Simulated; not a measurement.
**BFH4OSi: a few dozen steps of dynamics**

What does BFH4OSi do in its first 100 fs at constant energy, with the temperature set to 1000 K?

Program: an electronic-structure code, Gaussian basis. Level of theory: PBE/def2-SVP. These are calculated values, not measurements.

## (1) The geometry

The geometry comes from an earlier relaxation with PBE0-D4 in a triple-zeta def2 set; it is a stationary point, not always the lowest conformer.

8 atoms, charge 0, spin multiplicity 1.

Atoms are counted from 1 here; the program's logs count them from 0.

Bond lengths: B1–O2 1.352 Å, B1–H5 1.197 Å, B1–H6 1.203 Å, O2–Si3 1.641 Å, Si3–F4 1.589 Å, Si3–H7 1.479 Å, Si3–H8 1.474 Å. Angles: O2–B1–H5 118.0°, O2–B1–H6 119.8°, H5–B1–H6 122.2°, B1–O2–Si3 132.4°, O2–Si3–F4 107.9°, O2–Si3–H7 110.5°, O2–Si3–H8 108.0°, F4–Si3–H7 108.2°, F4–Si3–H8 108.2°, H7–Si3–H8 114.0°.

## (2) The run

in.yaml reads:

```yaml
crystal:
  periodic: [false, false, false]
  atoms:
    - {symbol: B, position_ang: [-0.781782, 1.310480, -0.304509]}
    - {symbol: O, position_ang: [-0.684136, -0.035837, -0.234360]}
    - {symbol: Si, position_ang: [0.530440, -1.034018, 0.237327]}
    - {symbol: F, position_ang: [1.130904, -1.719955, -1.064459]}
    - {symbol: H, position_ang: [-1.798889, 1.778510, -0.727765]}
    - {symbol: H, position_ang: [0.136773, 1.996320, 0.059282]}
    - {symbol: H, position_ang: [1.609141, -0.262563, 0.891786]}
    - {symbol: H, position_ang: [-0.050353, -2.090039, 1.086798]}
basis:
  gaussian: {orbitals: def2-SVP}
hamiltonian: {xc: {name: PBE}}
md: {timestep: 2 fs, n_steps: 50, ensemble: nve, temperature: 1000, initial_velocities: maxwell_boltzmann, seed: 695}
```

Run with:

```bash
$ dft run in.yaml --threads 2 --pin off --events-out ev --progress --plain --max-ram 4352MiB
```

Standard output:

```text
Functional definition: PBE
  name "PBE"
  cite "Perdew, Burke & Ernzerhof, Phys. Rev. Lett. 77, 3865 (1996) doi:10.1103/PhysRevLett.77.3865"
  parent pbe
  parameter kappa = 0.804
  parameter beta = 0.06672455060314922
  exchange = pbe_x(kappa = kappa, mu = beta*pi^2/3)
  correlation = pbe_c(beta = beta)
873 factors; their error is unknown
mean field evaluation 1: about -13363.6982 eV, gradient 5.5e1 eV
mean field evaluation 2: about -13343.8677 eV, gradient 1.2e2 eV
mean field evaluation 4: about -13368.9931 eV, gradient 8.2e0 eV
mean field evaluation 8: about -13369.0522 eV, gradient 9.4e-2 eV
mean field -13369.05224168 eV, -491.3036080126 hartree, gradient 2.5e-5 eV, S^2 0.000000; 0 other end points of the search recorded, 0 dependent functions left out
the calculation of the forces begins
reference -13369.05227643 eV, -491.3036092897 hartree; 20, 20 occupied and 60, 60 virtual orbitals, 873 factors
md step     0: t =     0.00 fs  T =  1000.0 K  F+E_penalty+E_count = -13369.05224168 eV  E_kin = 0.775560 eV  conserved = -13368.27668168 eV  (24 SCF iters)
these checks for a lower state are left out or cut short: starts, cluster_reference, orbital_swaps, neighbouring_geometries, increment
873 factors; their error is unknown
mean field evaluation 16: about -13368.8020 eV, gradient 5.5e0 eV
mean field -13368.83969296 eV, -491.2957969914 hartree, gradient 2.3e-5 eV, S^2 0.000000; 0 other end points of the search recorded, 0 dependent functions left out
the calculation of the forces begins
reference -13368.83972799 eV, -491.2957982788 hartree; 20, 20 occupied and 60, 60 virtual orbitals, 873 factors
md step     1: t =     2.00 fs  T =   787.5 K  F+E_penalty+E_count = -13368.83969296 eV  E_kin = 0.610730 eV  conserved = -13368.22896289 eV  (26 SCF iters)
these checks for a lower state are left out or cut short: starts, cluster_reference, orbital_swaps, neighbouring_geometries, increment
873 factors; their error is unknown
mean field -13368.66060834 eV, -491.2892157528 hartree, gradient 1.9e-5 eV, S^2 0.000000; 0 other end points of the search recorded, 0 dependent functions left out
the calculation of the forces begins
reference -13368.66064376 eV, -491.2892170546 hartree; 20, 20 occupied and 60, 60 virtual orbitals, 873 factors
md step     2: t =     4.00 fs  T =   554.3 K  F+E_penalty+E_count = -13368.66060834 eV  E_kin = 0.429865 eV  conserved = -13368.23074287 eV  (28 SCF iters)
[... from here on, the SCF cycles and remarks between the steps are left out ...]
md step     3: t =     6.00 fs  T =   485.9 K  F+E_penalty+E_count = -13368.60570913 eV  E_kin = 0.376826 eV  conserved = -13368.22888322 eV  (29 SCF iters)
md step     4: t =     8.00 fs  T =   525.9 K  F+E_penalty+E_count = -13368.64193261 eV  E_kin = 0.407877 eV  conserved = -13368.23405527 eV  (29 SCF iters)
md step     5: t =    10.00 fs  T =   590.8 K  F+E_penalty+E_count = -13368.69954160 eV  E_kin = 0.458199 eV  conserved = -13368.24134299 eV  (28 SCF iters)
md step     6: t =    12.00 fs  T =   659.4 K  F+E_penalty+E_count = -13368.74100283 eV  E_kin = 0.511368 eV  conserved = -13368.22963433 eV  (29 SCF iters)
md step     7: t =    14.00 fs  T =   775.6 K  F+E_penalty+E_count = -13368.85315429 eV  E_kin = 0.601530 eV  conserved = -13368.25162400 eV  (28 SCF iters)
md step     8: t =    16.00 fs  T =   735.3 K  F+E_penalty+E_count = -13368.82006600 eV  E_kin = 0.570264 eV  conserved = -13368.24980209 eV  (30 SCF iters)
md step     9: t =    18.00 fs  T =   491.0 K  F+E_penalty+E_count = -13368.61822725 eV  E_kin = 0.380800 eV  conserved = -13368.23742705 eV  (30 SCF iters)
md step    10: t =    20.00 fs  T =   267.8 K  F+E_penalty+E_count = -13368.42150329 eV  E_kin = 0.207704 eV  conserved = -13368.21379933 eV  (29 SCF iters)
md step    11: t =    22.00 fs  T =   405.3 K  F+E_penalty+E_count = -13368.54329441 eV  E_kin = 0.314301 eV  conserved = -13368.22899320 eV  (27 SCF iters)
md step    12: t =    24.00 fs  T =   653.9 K  F+E_penalty+E_count = -13368.76703558 eV  E_kin = 0.507151 eV  conserved = -13368.25988507 eV  (28 SCF iters)
md step    13: t =    26.00 fs  T =   601.5 K  F+E_penalty+E_count = -13368.70330937 eV  E_kin = 0.466504 eV  conserved = -13368.23680532 eV  (27 SCF iters)
md step    14: t =    28.00 fs  T =   586.4 K  F+E_penalty+E_count = -13368.67863421 eV  E_kin = 0.454775 eV  conserved = -13368.22385894 eV  (27 SCF iters)
md step    15: t =    30.00 fs  T =   730.8 K  F+E_penalty+E_count = -13368.82906702 eV  E_kin = 0.566810 eV  conserved = -13368.26225745 eV  (28 SCF iters)
md step    16: t =    32.00 fs  T =   570.0 K  F+E_penalty+E_count = -13368.67763562 eV  E_kin = 0.442042 eV  conserved = -13368.23559411 eV  (28 SCF iters)
md step    17: t =    34.00 fs  T =   392.4 K  F+E_penalty+E_count = -13368.51912915 eV  E_kin = 0.304304 eV  conserved = -13368.21482544 eV  (26 SCF iters)
md step    18: t =    36.00 fs  T =   566.8 K  F+E_penalty+E_count = -13368.66803943 eV  E_kin = 0.439616 eV  conserved = -13368.22842373 eV  (26 SCF iters)
md step    19: t =    38.00 fs  T =   825.2 K  F+E_penalty+E_count = -13368.90656528 eV  E_kin = 0.639958 eV  conserved = -13368.26660700 eV  (28 SCF iters)
md step    20: t =    40.00 fs  T =   659.7 K  F+E_penalty+E_count = -13368.75358563 eV  E_kin = 0.511663 eV  conserved = -13368.24192255 eV  (27 SCF iters)
md step    21: t =    42.00 fs  T =   449.2 K  F+E_penalty+E_count = -13368.57432426 eV  E_kin = 0.348358 eV  conserved = -13368.22596659 eV  (27 SCF iters)
md step    22: t =    44.00 fs  T =   457.9 K  F+E_penalty+E_count = -13368.60226294 eV  E_kin = 0.355123 eV  conserved = -13368.24713984 eV  (28 SCF iters)
md step    23: t =    46.00 fs  T =   453.4 K  F+E_penalty+E_count = -13368.57833363 eV  E_kin = 0.351627 eV  conserved = -13368.22670698 eV  (27 SCF iters)
md step    24: t =    48.00 fs  T =   606.5 K  F+E_penalty+E_count = -13368.70489573 eV  E_kin = 0.470369 eV  conserved = -13368.23452694 eV  (26 SCF iters)
md step    25: t =    50.00 fs  T =   816.2 K  F+E_penalty+E_count = -13368.88179098 eV  E_kin = 0.633001 eV  conserved = -13368.24879048 eV  (28 SCF iters)
md step    26: t =    52.00 fs  T =   815.2 K  F+E_penalty+E_count = -13368.87993969 eV  E_kin = 0.632235 eV  conserved = -13368.24770501 eV  (28 SCF iters)
md step    27: t =    54.00 fs  T =   579.3 K  F+E_penalty+E_count = -13368.69048014 eV  E_kin = 0.449310 eV  conserved = -13368.24116999 eV  (28 SCF iters)
md step    28: t =    56.00 fs  T =   332.8 K  F+E_penalty+E_count = -13368.47307490 eV  E_kin = 0.258071 eV  conserved = -13368.21500427 eV  (27 SCF iters)
md step    29: t =    58.00 fs  T =   394.4 K  F+E_penalty+E_count = -13368.54026109 eV  E_kin = 0.305859 eV  conserved = -13368.23440165 eV  (27 SCF iters)
md step    30: t =    60.00 fs  T =   567.1 K  F+E_penalty+E_count = -13368.68178591 eV  E_kin = 0.439791 eV  conserved = -13368.24199487 eV  (27 SCF iters)
md step    31: t =    62.00 fs  T =   625.5 K  F+E_penalty+E_count = -13368.72343444 eV  E_kin = 0.485107 eV  conserved = -13368.23832775 eV  (29 SCF iters)
md step    32: t =    64.00 fs  T =   611.1 K  F+E_penalty+E_count = -13368.70745114 eV  E_kin = 0.473939 eV  conserved = -13368.23351199 eV  (29 SCF iters)
md step    33: t =    66.00 fs  T =   604.8 K  F+E_penalty+E_count = -13368.70499857 eV  E_kin = 0.469039 eV  conserved = -13368.23595932 eV  (28 SCF iters)
md step    34: t =    68.00 fs  T =   538.4 K  F+E_penalty+E_count = -13368.66734287 eV  E_kin = 0.417596 eV  conserved = -13368.24974638 eV  (29 SCF iters)
md step    35: t =    70.00 fs  T =   322.9 K  F+E_penalty+E_count = -13368.47121393 eV  E_kin = 0.250428 eV  conserved = -13368.22078556 eV  (29 SCF iters)
md step    36: t =    72.00 fs  T =   383.9 K  F+E_penalty+E_count = -13368.52018648 eV  E_kin = 0.297745 eV  conserved = -13368.22244175 eV  (26 SCF iters)
md step    37: t =    74.00 fs  T =   670.1 K  F+E_penalty+E_count = -13368.77879943 eV  E_kin = 0.519702 eV  conserved = -13368.25909779 eV  (28 SCF iters)
md step    38: t =    76.00 fs  T =   637.0 K  F+E_penalty+E_count = -13368.73767091 eV  E_kin = 0.494038 eV  conserved = -13368.24363302 eV  (28 SCF iters)
md step    39: t =    78.00 fs  T =   453.3 K  F+E_penalty+E_count = -13368.57174113 eV  E_kin = 0.351598 eV  conserved = -13368.22014282 eV  (27 SCF iters)
md step    40: t =    80.00 fs  T =   480.1 K  F+E_penalty+E_count = -13368.60246371 eV  E_kin = 0.372313 eV  conserved = -13368.23015025 eV  (27 SCF iters)
md step    41: t =    82.00 fs  T =   603.7 K  F+E_penalty+E_count = -13368.71211306 eV  E_kin = 0.468180 eV  conserved = -13368.24393265 eV  (28 SCF iters)
md step    42: t =    84.00 fs  T =   592.8 K  F+E_penalty+E_count = -13368.69903331 eV  E_kin = 0.459779 eV  conserved = -13368.23925387 eV  (28 SCF iters)
md step    43: t =    86.00 fs  T =   589.6 K  F+E_penalty+E_count = -13368.67855743 eV  E_kin = 0.457303 eV  conserved = -13368.22125443 eV  (27 SCF iters)
md step    44: t =    88.00 fs  T =   737.9 K  F+E_penalty+E_count = -13368.82952895 eV  E_kin = 0.572309 eV  conserved = -13368.25721963 eV  (30 SCF iters)
md step    45: t =    90.00 fs  T =   641.8 K  F+E_penalty+E_count = -13368.74475543 eV  E_kin = 0.497788 eV  conserved = -13368.24696700 eV  (29 SCF iters)
md step    46: t =    92.00 fs  T =   366.1 K  F+E_penalty+E_count = -13368.50932101 eV  E_kin = 0.283921 eV  conserved = -13368.22539967 eV  (29 SCF iters)
md step    47: t =    94.00 fs  T =   296.4 K  F+E_penalty+E_count = -13368.44911193 eV  E_kin = 0.229882 eV  conserved = -13368.21922978 eV  (27 SCF iters)
md step    48: t =    96.00 fs  T =   550.7 K  F+E_penalty+E_count = -13368.66017985 eV  E_kin = 0.427086 eV  conserved = -13368.23309377 eV  (28 SCF iters)
md step    49: t =    98.00 fs  T =   844.6 K  F+E_penalty+E_count = -13368.92015851 eV  E_kin = 0.655034 eV  conserved = -13368.26512442 eV  (28 SCF iters)
these checks for a lower state are left out or cut short: starts, cluster_reference, orbital_swaps, neighbouring_geometries, increment
873 factors; their error is unknown
mean field -13368.83445177 eV, -491.2956043811 hartree, gradient 1.8e-5 eV, S^2 0.000000; 0 other end points of the search recorded, 0 dependent functions left out
the calculation of the forces begins
reference -13368.83448699 eV, -491.2956056755 hartree; 20, 20 occupied and 60, 60 virtual orbitals, 873 factors
873 factors; their error is unknown
mean field evaluation 416: about -13368.8345 eV, gradient 3.3e-5 eV
mean field -13368.83445177 eV, -491.2956043811 hartree, gradient 1.8e-5 eV, S^2 0.000000; 1 other end points of the search recorded, 0 dependent functions left out
the calculation of the forces begins
reference -13368.83448699 eV, -491.2956056755 hartree; 20, 20 occupied and 60, 60 virtual orbitals, 873 factors
md step    50: t =   100.00 fs  T =   764.6 K  F+E_penalty+E_count = -13368.83445177 eV  E_kin = 0.592997 eV  conserved = -13368.24145436 eV  (26 SCF iters)
Total energy: -13368.83448699 eV, -491.2956056755 hartree
Atom 0 at    -1.177567     1.235965    -0.065165 Å, force     0.663538     0.092692    -0.500265 eV/Å
Atom 1 at    -0.298969     0.250907    -0.447660 Å, force    -1.084519     0.869344    -0.123102 eV/Å
Atom 2 at     0.566920    -0.987869     0.197293 Å, force     1.450101     0.470813    -1.091983 eV/Å
Atom 3 at     1.050012    -1.982387    -1.000844 Å, force    -0.091791     0.108849     0.044282 eV/Å
Atom 4 at    -1.497071     1.935108    -1.031184 Å, force    -0.307461     0.004282     0.518209 eV/Å
Atom 5 at    -1.481222     1.444575     1.129081 Å, force     0.041715    -0.248884    -0.596980 eV/Å
Atom 6 at     1.717252    -0.364511     0.836388 Å, force     0.798028     0.161395     0.214816 eV/Å
Atom 7 at    -0.202985    -1.684627     1.110995 Å, force    -1.469610    -1.458492     1.535023 eV/Å
Dipole moment:    -0.003665    -0.040857     0.287942 e Å
```

Wall time 51 s (2 threads of Arm Neoverse V1, shared host).

## (3) The trajectory

One row in 4; energies are counted from the first frame:

| time (fs) | T (K) | potential (meV) | conserved (meV) | Si3–H8 (Å) |
| --- | --- | --- | --- | --- |
| 0.0 | 1000 | 0.0 | 0.00 | 1.474 |
| 8.0 | 526 | 410.3 | 42.63 | 1.534 |
| 16.0 | 735 | 232.2 | 26.88 | 1.544 |
| 24.0 | 654 | 285.2 | 16.80 | 1.461 |
| 32.0 | 570 | 374.6 | 41.09 | 1.604 |
| 40.0 | 660 | 298.7 | 34.76 | 1.403 |
| 48.0 | 606 | 347.3 | 42.15 | 1.630 |
| 56.0 | 333 | 579.2 | 61.68 | 1.375 |
| 64.0 | 611 | 344.8 | 43.17 | 1.636 |
| 72.0 | 384 | 532.1 | 54.24 | 1.386 |
| 80.0 | 480 | 449.8 | 46.53 | 1.619 |
| 88.0 | 738 | 222.7 | 19.46 | 1.433 |
| 96.0 | 551 | 392.1 | 43.59 | 1.572 |

Positions (Å) and forces (eV/Å) at 100.0 fs:

```xyz
8

B    -1.178    1.236   -0.065    0.664    0.093   -0.500
O    -0.299    0.251   -0.448   -1.085    0.869   -0.123
Si    0.567   -0.988    0.197    1.450    0.471   -1.092
F     1.050   -1.982   -1.001   -0.092    0.109    0.044
H    -1.497    1.935   -1.031   -0.307    0.004    0.518
H    -1.481    1.445    1.129    0.042   -0.249   -0.597
H     1.717   -0.365    0.836    0.798    0.161    0.215
H    -0.203   -1.685    1.111   -1.470   -1.458    1.535
```

## (4) Summary of results

| quantity | value |
| --- | --- |
| length | 50 steps of 2.0 fs |
| temperature, first and last frame | 1000, 765 K |
| temperature, second half | mean 570 K, from 296 to 845 K |
| swing of the potential | 631 meV |
| largest change of the conserved energy | 62.88 meV |
| range of Si3–H8 | 1.368 to 1.644 Å |

What this shows: From 1000 K at the start the temperature swings between 268 and 1000 K: with 8 atoms it has no steady value yet; starting near a minimum, about half of the kinetic energy flows into the potential. The conserved energy moves by 62.88 meV, 10.0 % of the potential's swing: the step is long for the fastest motion. Si3–H8 swings most, by 0.28 Å; no bond breaks. A run of 100 fs gives no averages.
